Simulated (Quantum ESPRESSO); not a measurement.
# MoPd (P-6m2) in Quantum ESPRESSO: further runs

Aim: see how the results for MoPd move with the level of theory and the settings. Levels: PBEsol, LDA. Tasks: band structure, single point, equation of state.

Everything below comes from runs of Quantum ESPRESSO 7.5. Logs are shortened: lines on timing, memory, paths and dates and some standing lists are left out, and cuts for length are marked.

## 1. The structure

It takes space group P-6m2 (No. 187, hexagonal). The conventional cell has a = 2.794 Å, b = 2.794 Å, c = 4.566 Å, α = 90.00°, β = 90.00°, γ = 120.00°. Around Pd (site symmetry -6m2) lie 6 Pd at 2.79 Å and 6 Mo at 2.80 Å. Mo (site symmetry -6m2) is surrounded by 6 Mo at 2.79 Å and 6 Pd at 2.80 Å.

The cell comes from a database or a generator and needn't be the stable form of this composition.

## 2. Band structure, PBEsol

File pw.in:

```
&CONTROL
  calculation = 'scf'
  prefix = 'pwscf'
  outdir = './tmp'
  pseudo_dir = './pseudo'
  tprnfor = .true.
  tstress = .true.
  disk_io = 'low'
/
&SYSTEM
  ibrav = 0
  celldm(1) = 8
  nat = 2
  ntyp = 2
  ecutwfc = 45
  ecutrho = 360
  nbnd = 22
  occupations = 'smearing'
  smearing = 'fd'
  degauss = 0.00367493
/
&ELECTRONS
  conv_thr = 4d-10
  electron_maxstep = 120
  mixing_beta = 0.5
/
ATOMIC_SPECIES
Pd   106.4200 pd_pbesol_v1.4.uspp.F.UPF
Mo    95.9500 mo_pbesol_v1.uspp.F.UPF
CELL_PARAMETERS alat
  0.6599623006801   0.0000000000000   0.0000000000000
 -0.3299811503400   0.5715441179362   0.0000000000000
  0.0000000000000   0.0000000000000   1.0786488216792
ATOMIC_POSITIONS crystal
Pd     0.3333333333    0.6666666667    0.0000000000
Mo     0.6666666667    0.3333333333    0.5000000000
K_POINTS automatic
11 11 6 0 0 0
```

File bands.in:

```
&CONTROL
  calculation = 'bands'
  prefix = 'pwscf'
  outdir = './tmp'
  pseudo_dir = './pseudo'
  disk_io = 'low'
  verbosity = 'high'
/
&SYSTEM
  ibrav = 0
  celldm(1) = 8
  nat = 2
  ntyp = 2
  ecutwfc = 45
  ecutrho = 360
  nbnd = 22
  occupations = 'smearing'
  smearing = 'fd'
  degauss = 0.00367493
/
&ELECTRONS
  conv_thr = 1d-08
  electron_maxstep = 120
  mixing_beta = 0.5
  diago_full_acc = .true.
  startingwfc = 'random'
/
ATOMIC_SPECIES
Pd   106.4200 pd_pbesol_v1.4.uspp.F.UPF
Mo    95.9500 mo_pbesol_v1.uspp.F.UPF
CELL_PARAMETERS alat
  0.6599623006801   0.0000000000000   0.0000000000000
 -0.3299811503400   0.5715441179362   0.0000000000000
  0.0000000000000   0.0000000000000   1.0786488216792
ATOMIC_POSITIONS crystal
Pd     0.3333333333    0.6666666667    0.0000000000
Mo     0.6666666667    0.3333333333    0.5000000000
K_POINTS crystal
60
 0.0000000000  0.0000000000  0.0000000000 1
 0.0625000000  0.0000000000  0.0000000000 1
 0.1250000000  0.0000000000  0.0000000000 1
 0.1875000000  0.0000000000  0.0000000000 1
 0.2500000000  0.0000000000  0.0000000000 1
 0.3125000000  0.0000000000  0.0000000000 1
 0.3750000000  0.0000000000  0.0000000000 1
 0.4375000000  0.0000000000  0.0000000000 1
 0.5000000000  0.0000000000  0.0000000000 1
 0.4583333333  0.0833333333  0.0000000000 1
 0.4166666667  0.1666666667  0.0000000000 1
 0.3750000000  0.2500000000  0.0000000000 1
 0.3333333333  0.3333333333  0.0000000000 1
 0.2962962963  0.2962962963  0.0000000000 1
 0.2592592593  0.2592592593  0.0000000000 1
 0.2222222222  0.2222222222  0.0000000000 1
 0.1851851852  0.1851851852  0.0000000000 1
 0.1481481481  0.1481481481  0.0000000000 1
 0.1111111111  0.1111111111  0.0000000000 1
 0.0740740741  0.0740740741  0.0000000000 1
 0.0370370370  0.0370370370  0.0000000000 1
 0.0000000000  0.0000000000  0.0000000000 1
 0.0000000000  0.0000000000  0.1250000000 1
 0.0000000000  0.0000000000  0.2500000000 1
 0.0000000000  0.0000000000  0.3750000000 1
 0.0000000000  0.0000000000  0.5000000000 1
 0.0625000000  0.0000000000  0.5000000000 1
 0.1250000000  0.0000000000  0.5000000000 1
 0.1875000000  0.0000000000  0.5000000000 1
 0.2500000000  0.0000000000  0.5000000000 1
 0.3125000000  0.0000000000  0.5000000000 1
 0.3750000000  0.0000000000  0.5000000000 1
 0.4375000000  0.0000000000  0.5000000000 1
 0.5000000000  0.0000000000  0.5000000000 1
 0.4666666667  0.0666666667  0.5000000000 1
 0.4333333333  0.1333333333  0.5000000000 1
 0.4000000000  0.2000000000  0.5000000000 1
 0.3666666667  0.2666666667  0.5000000000 1
 0.3333333333  0.3333333333  0.5000000000 1
 0.3000000000  0.3000000000  0.5000000000 1
 0.2666666667  0.2666666667  0.5000000000 1
 0.2333333333  0.2333333333  0.5000000000 1
 0.2000000000  0.2000000000  0.5000000000 1
 0.1666666667  0.1666666667  0.5000000000 1
 0.1333333333  0.1333333333  0.5000000000 1
 0.1000000000  0.1000000000  0.5000000000 1
 0.0666666667  0.0666666667  0.5000000000 1
 0.0333333333  0.0333333333  0.5000000000 1
 0.0000000000  0.0000000000  0.5000000000 1
 0.5000000000  0.0000000000  0.5000000000 1
 0.5000000000  0.0000000000  0.4000000000 1
 0.5000000000  0.0000000000  0.3000000000 1
 0.5000000000  0.0000000000  0.2000000000 1
 0.5000000000  0.0000000000  0.1000000000 1
 0.5000000000  0.0000000000  0.0000000000 1
 0.3333333333  0.3333333333  0.0000000000 1
 0.3333333333  0.3333333333  0.1250000000 1
 0.3333333333  0.3333333333  0.2500000000 1
 0.3333333333  0.3333333333  0.3750000000 1
 0.3333333333  0.3333333333  0.5000000000 1
```

Potentials or basis: GBRV 1.5 PBEsol.

Run with:

```sh
$ OMP_NUM_THREADS=1 mpirun -n 2 pw.x -nk 2 -in pw.in > pw.out
$ OMP_NUM_THREADS=1 mpirun -n 2 pw.x -nk 2 -in bands.in > bands.out
```

pw.out:

```text
This program is part of the open-source Quantum ESPRESSO suite
     for quantum simulation of materials; please cite
[... 13 lines left out ...]
     --------------------
     sticks:   dense  smooth     PW     G-vecs:    dense   smooth      PW
     Sum         685     349    109                23957     8509    1521

     Using Slab Decomposition

     bravais-lattice index     =            0
     lattice parameter (alat)  =       8.0000  a.u.
     unit-cell volume          =     208.3142 (a.u.)^3
     number of atoms/cell      =            2
     number of atomic types    =            2
     number of electrons       =        30.00
     number of Kohn-Sham states=           22
     kinetic-energy cutoff     =      45.0000  Ry
     charge density cutoff     =     360.0000  Ry
     scf convergence threshold =      4.0E-10
     mixing beta               =       0.5000
     number of iterations used =            8  plain     mixing
     Exchange-correlation= SLA  PW   PSX  PSC
                           (   1   4  10   8   0   0   0)

     celldm(1)=   8.000000  celldm(2)=   0.000000  celldm(3)=   0.000000
     celldm(4)=   0.000000  celldm(5)=   0.000000  celldm(6)=   0.000000

     crystal axes: (cart. coord. in units of alat)
               a(1) = (   0.659962   0.000000   0.000000 )
               a(2) = (  -0.329981   0.571544   0.000000 )
               a(3) = (   0.000000   0.000000   1.078649 )

     reciprocal axes: (cart. coord. in units 2 pi/alat)
               b(1) = (  1.515238  0.874823 -0.000000 )
               b(2) = (  0.000000  1.749646  0.000000 )
               b(3) = (  0.000000 -0.000000  0.927086 )

     PseudoPot. # 1 for Pd read from file:
     pd_pbesol_v1.4.uspp.F.UPF
     Pseudo is Ultrasoft + core correction, Zval = 16.0
     Generated by new atomic code, or converted to UPF format
     Using radial grid of  887 points,  6 beta functions with:
                l(1) =   0
                l(2) =   0
                l(3) =   1
                l(4) =   1
                l(5) =   2
                l(6) =   2
     Q(r) pseudized with  8 coefficients,  rinner =    1.130   1.130   1.130
                                                       1.130   1.130

     PseudoPot. # 2 for Mo read from file:
     mo_pbesol_v1.uspp.F.UPF
     Pseudo is Ultrasoft + core correction, Zval = 14.0
     Generated by new atomic code, or converted to UPF format
     Using radial grid of  889 points,  6 beta functions with:
                l(1) =   0
                l(2) =   0
                l(3) =   1
                l(4) =   1
                l(5) =   2
                l(6) =   2
     Q(r) pseudized with  6 coefficients,  rinner =    1.000   1.000   1.000
                                                       1.000   1.000

     atomic species   valence    mass     pseudopotential
     Pd               16.00   106.42000     Pd( 1.00)
     Mo               14.00    95.95000     Mo( 1.00)

     12 Sym. Ops. (no inversion) found

   Cartesian axes

     site n.     atom                  positions (alat units)
         1        Pd     tau(   1) = (  -0.0000000   0.3810294   0.0000000  )
         2        Mo     tau(   2) = (   0.3299812   0.1905147   0.5393244  )

     number of k points=    64  Fermi-Dirac smearing, width (Ry)=  0.0037
                       cart. coord. in units 2pi/alat
        k(    1) = (   0.0000000   0.0000000   0.0000000), wk =   0.0027548
        k(    2) = (   0.0000000   0.0000000   0.1545143), wk =   0.0055096
        k(    3) = (   0.0000000   0.0000000   0.3090286), wk =   0.0055096
        k(    4) = (   0.0000000   0.0000000  -0.4635429), wk =   0.0027548
        k(    5) = (   0.0000000   0.1590587   0.0000000), wk =   0.0165289
        k(    6) = (   0.0000000   0.1590587   0.1545143), wk =   0.0330579
[... 56 lines left out ...]
        k(   63) = (   0.4132467   0.8748231   0.3090286), wk =   0.0330579
        k(   64) = (   0.4132467   0.8748231  -0.4635429), wk =   0.0165289

     Dense  grid:    23957 G-vectors     FFT dimensions: (  32,  32,  54)

     Smooth grid:     8509 G-vectors     FFT dimensions: (  24,  24,  40)

     Initial potential from superposition of free atoms

     starting charge      29.4990, renormalised to      30.0000

     negative rho (up, down):  7.574E-02 0.000E+00
     Starting wfcs are   25 randomized atomic wfcs

     Self-consistent Calculation

     iteration #  1     ecut=    45.00 Ry     beta= 0.50
     Davidson diagonalization with overlap
     ethr =  1.00E-02,  avg # of iterations =  4.2

     negative rho (up, down):  7.439E-02 0.000E+00

     total energy              =    -333.99992706 Ry
     estimated scf accuracy    <       6.57342476 Ry

     iteration #  2     ecut=    45.00 Ry     beta= 0.50
     Davidson diagonalization with overlap
     ethr =  1.00E-02,  avg # of iterations =  2.9

     negative rho (up, down):  7.775E-02 0.000E+00

     total energy              =    -336.50895804 Ry
     estimated scf accuracy    <      20.75302368 Ry
[... 82 lines left out ...]
     iteration # 12     ecut=    45.00 Ry     beta= 0.50
     Davidson diagonalization with overlap
     ethr =  8.30E-11,  avg # of iterations =  2.2

     negative rho (up, down):  7.869E-02 0.000E+00

     total energy              =    -337.97511422 Ry
     estimated scf accuracy    <       0.00000003 Ry

     iteration # 13     ecut=    45.00 Ry     beta= 0.50
     Davidson diagonalization with overlap
     ethr =  8.30E-11,  avg # of iterations =  1.0

     negative rho (up, down):  7.869E-02 0.000E+00

     End of self-consistent calculation

          k = 0.0000 0.0000 0.0000 (  1099 PWs)   bands (ev):

   -41.2247 -30.9720 -30.5477 -30.5477 -15.4058 -14.6421 -14.6421  12.3163
    14.2017  16.6303  16.6303  17.3435  17.6045  17.6045  19.2276  19.2276
    20.4827  22.0329  22.0329  28.4615  33.7704  36.3188

          k = 0.0000 0.0000 0.1545 (  1081 PWs)   bands (ev):

   -41.2250 -30.9703 -30.5476 -30.5476 -15.4117 -14.6421 -14.6421  12.5817
    14.2650  16.5986  16.5986  17.1868  17.5564  17.5564  19.3470  19.3470
    19.7275  22.0347  22.0347  29.5123  33.5530  36.1355

          k = 0.0000 0.0000 0.3090 (  1056 PWs)   bands (ev):

   -41.2257 -30.9670 -30.5476 -30.5476 -15.4236 -14.6421 -14.6421  13.2789
    14.3932  16.5495  16.5495  16.7095  17.4470  17.4470  18.4690  19.6070
    19.6070  22.0125  22.0125  31.5850  33.3715  35.6579
[... 355 lines left out ...]
          k = 0.4132 0.8748 0.3090 (  1053 PWs)   bands (ev):

   -41.0339 -30.9304 -30.7585 -30.7072 -15.5140 -15.3012 -15.2262  15.0678
    15.5228  15.7385  15.8622  16.6548  18.0540  19.1102  19.4662  20.2164
    21.6410  25.7758  27.0302  28.7362  30.2350  30.5127

          k = 0.4132 0.8748-0.4635 (  1052 PWs)   bands (ev):

   -41.0338 -30.9306 -30.7588 -30.7073 -15.5131 -15.3009 -15.2248  15.1644
    15.3306  15.8466  15.9344  16.6588  18.0792  18.7943  19.4917  20.0791
    21.9135  25.5225  28.0549  28.7136  30.0759  30.1463

     the Fermi energy is    19.8060 ev

!    total energy              =    -337.97511422 Ry
     estimated scf accuracy    <          2.3E-11 Ry
     smearing contrib. (-TS)   =      -0.00082678 Ry
     internal energy E=F+TS    =    -337.97428744 Ry

     The total energy is F=E-TS. E is the sum of the following terms:
     one-electron contribution =     -65.85553748 Ry
     hartree contribution      =      54.86559402 Ry
     xc contribution           =     -50.28645571 Ry
     ewald contribution        =    -276.69788826 Ry

     convergence has been achieved in  13 iterations

     negative rho (up, down):  7.869E-02 0.000E+00

     Forces acting on atoms (cartesian axes, Ry/au):

     atom    1 type  1   force =     0.00000000    0.00000000    0.00000000
     atom    2 type  2   force =     0.00000000    0.00000000    0.00000000

     Total force =     0.000000     Total SCF correction =     0.000000

     Computing stress (Cartesian axis) and pressure

     negative rho (up, down):  7.869E-02 0.000E+00
          total   stress  (Ry/bohr**3)                   (kbar)     P=     -107.16
  -0.00072889   0.00000000   0.00000000         -107.22        0.00        0.00
   0.00000000  -0.00072889   0.00000000            0.00     -107.22        0.00
   0.00000000   0.00000000  -0.00072760            0.00        0.00     -107.03

=------------------------------------------------------------------------------=
   JOB DONE.
=------------------------------------------------------------------------------=
```

Wall time 16 s (2 MPI ranks of Intel Xeon 6975P-C (Granite Rapids), shared host); peak memory 0.2 GiB.

Results:

```
Free energy            : -4598.3857 eV
Pressure               : -10.7 GPa
Band gap on the k mesh : none (metal or under the smearing width)
```

Levels at the corners of the path, in eV from the Fermi level:
| point | band 13 | band 14 | band 15 | band 16 | band 17 | band 18 |
| --- | --- | --- | --- | --- | --- | --- |
| Γ | -2.20 | -2.20 | -0.58 | -0.58 | 0.68 | 2.23 |
| M | -2.00 | -1.10 | -0.70 | 2.11 | 2.97 | 4.10 |
| K | -1.74 | -0.69 | 0.30 | 0.97 | 1.21 | 6.15 |
| Γ | -2.20 | -2.20 | -0.58 | -0.58 | 0.68 | 2.23 |
| A | -2.42 | -2.42 | -1.84 | -0.06 | -0.06 | 2.18 |
| L | -0.73 | -0.69 | 0.87 | 1.31 | 2.28 | 3.53 |
| H | -1.43 | -1.07 | -0.56 | 0.23 | 2.08 | 6.23 |
| A | -2.42 | -2.42 | -1.84 | -0.06 | -0.06 | 2.18 |
| L | -0.73 | -0.69 | 0.87 | 1.31 | 2.28 | 3.53 |
| M | -2.00 | -1.10 | -0.70 | 2.11 | 2.97 | 4.10 |
| K | -1.74 | -0.69 | 0.30 | 0.97 | 1.21 | 6.15 |
| H | -1.43 | -1.07 | -0.56 | 0.23 | 2.08 | 6.23 |

(Continued in part 2 of 2.)
